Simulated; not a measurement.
**GaSb3: equation of state with PBEsol**

GaSb3:

```xyz
4
Lattice="0.0000 3.7306 3.7306 3.7306 0.0000 3.7306 3.7306 3.7306 0.0000" Properties=species:S:1:pos:R:3 pbc="T T T"
Sb    3.7306    3.7306    3.7306
Sb    5.5959    5.5959    5.5959
Sb    1.8653    1.8653    1.8653
Ga    0.0000    0.0000    0.0000
```

The cell comes from a database or a generator and needn't be the stable form of this composition.

```json
{"Program": "unnamed code", "Task": "equation of state", "Functional": "PBEsol", "Potentials or basis": "built-in PAW", "Cutoff": "420 eV", "Density cutoff": "1680 eV", "k mesh": "6 × 6 × 6", "Occupations": "fermi-dirac, width 0.05 eV", "Spin": "no spin polarisation"}
```

The equilibrium volume is 24.20 Å³/atom (rough: see the caveat). The bulk modulus is 56 GPa (rough).

Energy against volume, from the lowest point:
```
volume (Å³/atom)  energy (meV/atom)
          24.402               0.00
          24.922               3.26
          25.441               9.99
          25.960              19.74
          26.479              32.21
          26.998              47.17
          27.518              64.41
```

All runs of the series together: 18 s on 2 threads of Arm Neoverse V1, on a shared host.

Caveat: the minimum lies near or beyond the end of the volumes run. The run has no spin-orbit coupling, so splittings on Sb are missing.
